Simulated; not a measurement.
Molecular dynamics of Zn$_{8}$BCl$_{3}$O$_{8}$

Input:

```yaml
accuracy: low
crystal:
  lattice:
    - [6.5066, 0.0, 0.0]
    - [-3.2533, 5.634881, 0.0]
    - [0.0, 0.0, 19.592839]
  atoms:
    - { symbol: Zn, position: [0.1666667, 0.3333333, 0.0510391] }
    - { symbol: Zn, position: [0.3333333, 0.1666667, 0.1839269] }
    - { symbol: O, position: [0.1666667, 0.3333333, 0.1525654] }
    - { symbol: O, position: [0.3333333, 0.1666667, 0.2854532] }
    - { symbol: Zn, position: [0.1666667, 0.8333333, 0.0510391] }
    - { symbol: Zn, position: [0.3333333, 0.6666667, 0.1839269] }
    - { symbol: O, position: [0.1666667, 0.8333333, 0.1525654] }
    - { symbol: O, position: [0.3333333, 0.6666667, 0.2854532] }
    - { symbol: Zn, position: [0.6666667, 0.3333333, 0.0510391] }
    - { symbol: Zn, position: [0.8333333, 0.1666667, 0.1839269] }
    - { symbol: O, position: [0.6666667, 0.3333333, 0.1525654] }
    - { symbol: O, position: [0.8333333, 0.1666667, 0.2854532] }
    - { symbol: Zn, position: [0.6666667, 0.8333333, 0.0510391] }
    - { symbol: Zn, position: [0.8333333, 0.6666667, 0.1839269] }
    - { symbol: O, position: [0.6666667, 0.8333333, 0.1525654] }
    - { symbol: O, position: [0.8333333, 0.6666667, 0.2854532] }
    - { symbol: B, position: [0.1734069, 0.3455394, 0.4667248] }
    - { symbol: Cl, position: [0.018566, 0.0367489, 0.480046] }
    - { symbol: Cl, position: [0.4821906, 0.499489, 0.480046] }
    - { symbol: Cl, position: [0.0194641, 0.5003802, 0.480046] }
basis:
  ecutwfc: 420.0
kpoints:
  mp_grid: { grid: [2, 2, 1] }
hamiltonian:
  xc: pbe
  pseudopotentials: { kind: paw, paw: { folder: soft_1 } }
scf:
  occupations: { method: fermi_dirac, width: 0.02 }
  lower_state_search: "off"
md:
  timestep: 1.5
  n_steps: 280
  ensemble: nve
  initial_velocities: zero
  seed: 897177
  initial_site_velocities:
    - { site: 16, velocity: [0.0, 0.0, -0.008117] }
    - { site: 17, velocity: [0.0, 0.0, -0.008117] }
    - { site: 18, velocity: [0.0, 0.0, -0.008117] }
    - { site: 19, velocity: [0.0, 0.0, -0.008117] }
  constraints: [{ sites: [0, 4, 8, 12] }]
```

Launched with:

```bash
$ dft run input.yaml --threads 2 --pin off --max-ram 5120MiB --backend cpu --events-out ev --progress --plain --runs-dir out
```

It starts from an unrelaxed structure (largest force component 1.99 eV/Å).

Output, in part (step lines):

```
md step     0: t =     0.00 fs  T =   193.4 K  F+E_penalty+E_count = -34469.07130947 eV  E_kin = 0.400018 eV  conserved = -34468.67129181 eV  (30 SCF iters)
md step     1: t =     1.50 fs  T =   200.0 K  F+E_penalty+E_count = -34469.08493634 eV  E_kin = 0.413612 eV  conserved = -34468.67132440 eV  (10 SCF iters)
md step     2: t =     3.00 fs  T =   218.2 K  F+E_penalty+E_count = -34469.12278681 eV  E_kin = 0.451368 eV  conserved = -34468.67141853 eV  (14 SCF iters)
md step     3: t =     4.50 fs  T =   247.5 K  F+E_penalty+E_count = -34469.18335791 eV  E_kin = 0.511786 eV  conserved = -34468.67157211 eV  (15 SCF iters)
md step     4: t =     6.00 fs  T =   286.4 K  F+E_penalty+E_count = -34469.26419500 eV  E_kin = 0.592412 eV  conserved = -34468.67178278 eV  (15 SCF iters)
md step     5: t =     7.50 fs  T =   333.6 K  F+E_penalty+E_count = -34469.36193762 eV  E_kin = 0.689889 eV  conserved = -34468.67204833 eV  (8 SCF iters)
md step     6: t =     9.00 fs  T =   386.8 K  F+E_penalty+E_count = -34469.47237728 eV  E_kin = 0.800012 eV  conserved = -34468.67236570 eV  (8 SCF iters)
md step     7: t =    10.50 fs  T =   443.8 K  F+E_penalty+E_count = -34469.59052507 eV  E_kin = 0.917794 eV  conserved = -34468.67273085 eV  (5 SCF iters)
[... lines left out ...]
md step   280: t =   420.00 fs  T =  2504.7 K  F+E_penalty+E_count = -34473.86204151 eV  E_kin = 5.180077 eV  conserved = -34468.68196453 eV  (18 SCF iters)
```

The steps, from the saved trajectory:

```csv
time (fs),T (K),potential energy less start (eV),conserved less start (meV/atom)
0,193,0.000,0.00
13.5,558,-0.755,-0.11
27,517,-0.671,-0.13
40.5,423,-0.476,-0.08
54,686,-1.021,-0.13
67.5,421,-0.470,-0.04
81,493,-0.621,-0.07
94.5,618,-0.880,-0.09
108,526,-0.690,-0.12
121.5,406,-0.439,-0.02
135,848,-1.355,-0.11
148.5,1121,-1.918,-0.01
162,1094,-1.855,0.34
175.5,2215,-4.191,-0.54
189,1262,-2.215,-0.27
202.5,2007,-3.760,-0.45
216,1767,-3.306,-2.59
229.5,1537,-2.784,-0.24
243,1094,-1.869,-0.34
256.5,1990,-3.749,-1.60
270,1794,-3.322,-0.57
283.5,1606,-2.926,-0.27
297,2154,-4.058,-0.16
310.5,1948,-3.646,-0.80
324,1178,-2.041,-0.24
337.5,2482,-4.769,-1.80
351,2359,-4.498,-0.97
364.5,1793,-3.323,-0.69
378,2649,-5.106,-1.34
391.5,1915,-3.579,-0.94
405,2201,-4.170,-0.87
418.5,2572,-4.937,-0.90
```

All steps were run. The conserved energy stayed within 3.5 meV per atom of its start (net change -0.53 meV per atom), so there is no drift, though single steps change it by up to 79 meV in the whole system, a sign of fast motions only just resolved. A run of 0.42 ps of so small a system gives no equilibrium averages. Limits of this set-up: coarse k mesh, thin slab, slab without dipole correction, no dispersion correction for a molecule that may bind weakly, low accuracy level.

Mean squared displacements from the first frame to the last: Zn 0.11 Å², O 1.99 Å², B 0.08 Å², Cl 0.52 Å².

Last frame:

```xyz
20
Lattice="6.5066 0.0000 0.0000 -3.2533 5.6349 0.0000 0.0000 0.0000 19.5928" Properties=species:S:1:pos:R:3
Zn 0.000 1.878 1.000
Zn 1.848 1.018 3.933
O 0.175 2.160 2.916
O 0.455 1.809 5.536
Zn -1.627 4.696 1.000
Zn 0.224 3.938 3.873
O -1.330 4.744 3.188
O -2.211 3.525 5.946
Zn 3.253 1.878 1.000
Zn 5.203 1.096 4.048
O 3.366 1.843 3.022
O 5.038 2.250 6.014
Zn 1.627 4.696 1.000
Zn 3.603 3.570 3.877
O 2.044 4.680 3.770
O 2.139 1.643 5.884
B -0.217 1.791 9.206
Cl -0.191 0.366 8.311
Cl 1.240 2.657 9.336
Cl -1.759 2.595 9.690
```

Time of the run: 57 min on 2 threads of Arm Neoverse V1, with other jobs on the host, peak memory 1.5 GiB.
